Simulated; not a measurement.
# SrGaSnH: scans of the energy surface, part 3 of 3

Aim: for SrGaSnH, break the symmetry and see whether a relaxation comes back.

DFT PBE, scalar-relativistic, plane waves, PAW. The steps go on from the part before.

## 7. Breaking the symmetry

Cell sheared at random, sigma 0.1, atoms nudged by 0.01 Å. Displacements in the unstrained cell, with the mean shift removed:

```
atom  ux (Å)  uy (Å)  uz (Å)
 Sr1   0.008   0.014  -0.005
 Ga2  -0.006  -0.010   0.008
 Sn3   0.003  -0.009  -0.005
  H4  -0.005   0.006   0.003
```

Strain (xx, yy, zz, yz, xz, xy; engineering shear): (-0.0921, 0.0037, 0.0884, -0.1979, 0.1109, -0.0568).

## 8. The disturbed cell, one point

The input, input.yaml:

```yaml
crystal:
  lattice:
    - [4.0723701304, -0.1275010142, 0.2486684857]
    - [-2.1466041825, 3.9626913052, -0.5087043156]
    - [0.2873080437, -0.512797583, 5.6407859676]
  atoms:
    - { symbol: Sr, position: [0.0035494461, 0.0034998697, 0.9982847301] }
    - { symbol: Ga, position: [0.6640925781, 0.3307397364, 0.6017348006] }
    - { symbol: Sn, position: [0.3326994183, 0.6642715204, 0.4511631826] }
    - { symbol: H, position: [0.6663252241, 0.3348222069, 0.9381172867] }
basis:
  ecutwfc: 420
kpoints:
  mp_grid: { grid: [6, 6, 6] }
hamiltonian:
  xc: pbe
scf:
  occupations: { method: gaussian, width: 0.03 }
output:
  forces: true
  stress: true
  eigenvalues: true
```

Command:

```console
> dft run input.yaml --threads 1 --pin off --max-ram 2560MiB --backend cpu --events-out ev --progress --plain --runs-dir out
```

What it wrote (excerpt; [...] marks lines left out):

```text
Warning: RAYON_NUM_THREADS=1 ignored (pool sized by the plan → 1); use --threads N
[...]
Pseudopotentials: kind: paw
Pseudopotential: Sr, paw, valence charge 10, recommended cutoff 420 eV (normal), Sr.paw
Pseudopotential: Ga, paw, valence charge 13, recommended cutoff 420 eV (normal), Ga.paw
Pseudopotential: Sn, paw, valence charge 14, recommended cutoff 420 eV (normal), Sn.paw
Pseudopotential: H, paw, valence charge 1, recommended cutoff 420 eV (normal), H.paw
[...]
  atom   1  Sr    -0.26234667    -0.11835125    -0.00252767
  atom   2  Ga    -0.67781265    -0.23012875     0.35898138
  atom   3  Sn     0.85324069     0.02099709    -0.00416874
  atom   4  H      0.08693800     0.32748199    -0.35237505
[...]
--- Stress (GPa, compression-positive) ---
        7.484076       3.579708      -3.238423
        3.579708       5.134393       3.701501
       -3.238424       3.701501      -0.949099
  P = ⅓ Tr σ = 3.8898 GPa (38.898 kbar)
--- Band table (eV; the first three rows and the last of 112) ---
[... band rows left out ...]
[...]
```

Wall time 42 s (1 thread of Arm Neoverse N1, shared host); peak memory 0.48 GiB.

## 9. Variant: mp_grid.shift [0.5, 0.5, 0.5], preconditioner kerker_dos

input.yaml: that of step 8 with these lines changed.

```diff
@@ -13,3 +13,3 @@
 kpoints:
-  mp_grid: { grid: [6, 6, 6] }
+  mp_grid: { grid: [6, 6, 6], shift: [0.5, 0.5, 0.5] }
 hamiltonian:
@@ -18,5 +18,6 @@
   occupations: { method: gaussian, width: 0.03 }
+  mixing: { preconditioner: kerker_dos }
 output:
   forces: true
+  eigenvalues: true
   stress: true
-  eigenvalues: true
```

Command:

```console
> dft run input.yaml --threads 1 --pin off --max-ram 2560MiB --backend cpu --events-out ev --progress --plain --runs-dir out
```

What it wrote (excerpt; [...] marks lines left out):

```text
Warning: RAYON_NUM_THREADS=1 ignored (pool sized by the plan → 1); use --threads N
[...]
[... 5 set-up lines as earlier in the session ...]
[...]
  atom   1  Sr    -0.27065898    -0.11790826    -0.00681810
  atom   2  Ga    -0.65797877    -0.12853818     0.32680110
  atom   3  Sn     0.84432923    -0.09357819     0.04057481
  atom   4  H      0.08432188     0.34000844    -0.36065267
[...]
--- Stress (GPa, compression-positive) ---
        8.051536       3.903068      -3.272109
        3.903068       4.971618       3.808014
       -3.272109       3.808014      -1.085696
  P = ⅓ Tr σ = 3.9792 GPa (39.792 kbar)
--- Band table (eV; the first three rows and the last of 108) ---
[... band rows left out ...]
[...]
```

Wall time 41 s (1 thread of Arm Neoverse N1, shared host); peak memory 0.47 GiB.

```
    run     ending  energy change  pressure (GPa)  gap (eV)  force (eV/Å)  cycles  time
 step 8  converged              0             3.9      0.00          0.85       7  42 s
variant  converged  -1.1 meV/atom             4.0      0.00          0.85       7  41 s
```

Changing the k-point mesh and mixing moves the energy by -1.1 meV/atom. Sampling errors of the energy have no fixed sign. Of the settings changed, the mesh is the one that moves energies this far.

## 10. Relaxation of the disturbed structure

input.yaml: that of step 8 with these lines changed.

```diff
@@ -22 +22,5 @@
   eigenvalues: true
+relax:
+  adjacent_minimum: "off"
+  f_tol: 0.01
+  max_steps: 80
```

Command:

```console
> dft run input.yaml --threads 1 --pin off --max-ram 2560MiB --backend cpu --events-out ev --progress --plain --runs-dir out
```

What it wrote (excerpt; [...] marks lines left out):

```text
Warning: output.stress: scf.convergence.dr2_threshold = 1e-7 eV (the SCF's general default) is looser than the 4e-10 eV advised for a printed stress (1e-10 eV for each atom of the cell: 4). What an SCF threshold leaves in a stress goes as its square root, and in the free energy as the [...]
Warning: RAYON_NUM_THREADS=1 ignored (pool sized by the plan → 1); use --threads N
[...]
[... 3 set-up lines as earlier in the session ...]
[...]
       -0.870498       2.444364       0.116596
  P = ⅓ Tr σ = 3.8357 GPa (38.357 kbar)
--- Band table (eV; the first three rows and the last of 112) ---
[... band rows left out ...]
[...]
--- Relaxed structure (6 steps of the walk, 5 accepted, 0 SCFs on fresh bases) ---
  F+E_penalty+E_count = -13368.64862544 eV   max|allowed force component| = 4.519e-3 eV/Å
  atoms:
    - { symbol: Sr, position: [-0.036336540434498375, 0.014590939596270863, 0.9897254701168908] }
    - { symbol: Ga, position: [0.6669478552141686, 0.3102149302775121, 0.6106938783882225] }
    - { symbol: Sn, position: [0.36758515791715307, 0.6392496602914643, 0.4613167454680068] }
    - { symbol: H, position: [0.6684701939031765, 0.3692778032347527, 0.9275639060268798] }
```

Wall time 4.5 min (1 thread of Arm Neoverse N1, shared host); peak memory 0.51 GiB.

The steps of the relaxation:

| step | E - E(step 1) (eV/cell) | largest force component (eV/Å) |
| --- | --- | --- |
| 1 | 0.0000 | 0.8532 |
| 2 | -0.1291 | 0.2650 |
| 3 | -0.1135 | 0.4473 |
| 4 | -0.1458 | 0.0619 |
| 5 | -0.1466 | 0.0241 |
| 6 | -0.1467 | 0.0045 |

Step 1 is the start. Step 3 was tried and not accepted.

## 11. Results

What follows sums up all 3 parts. Changes of volume or cell count from the first structure of part 1.

```
                                                                                  quantity                                    value
                         cost of the disturbance (test of stability by relaxation, step 3)                           877.8 meV/atom
       end of the relaxation, from the reference (test of stability by relaxation, step 3)                            -0.0 meV/atom
                               final space group (test of stability by relaxation, step 3)  P3m1 (tolerance 0.05 Å; reference P3m1)
                                   volume change (test of stability by relaxation, step 3)                                  -0.14 %
                           cost of the disturbance (symmetry broken, then relaxed, step 7)                           155.5 meV/atom
         end of the relaxation, from the reference (symmetry broken, then relaxed, step 7)                          +118.8 meV/atom
                                 final space group (symmetry broken, then relaxed, step 7)    P1 (tolerance 0.05 Å; reference P3m1)
                            step 5, run with scf.algorithm density_mixing (against step 4)                             0.0 meV/atom
step 9, run with mp_grid.shift [0.5, 0.5, 0.5], preconditioner kerker_dos (against step 8)                            -1.1 meV/atom
```

In words: Test of stability by relaxation, step 3: the relaxation returns to the undisturbed structure, within 1.5 meV/atom: a sign of a true local minimum against this disturbance. Symmetry broken, then relaxed, step 7: it ends 118.8 meV/atom above the reference, since the strained cell was held fixed.
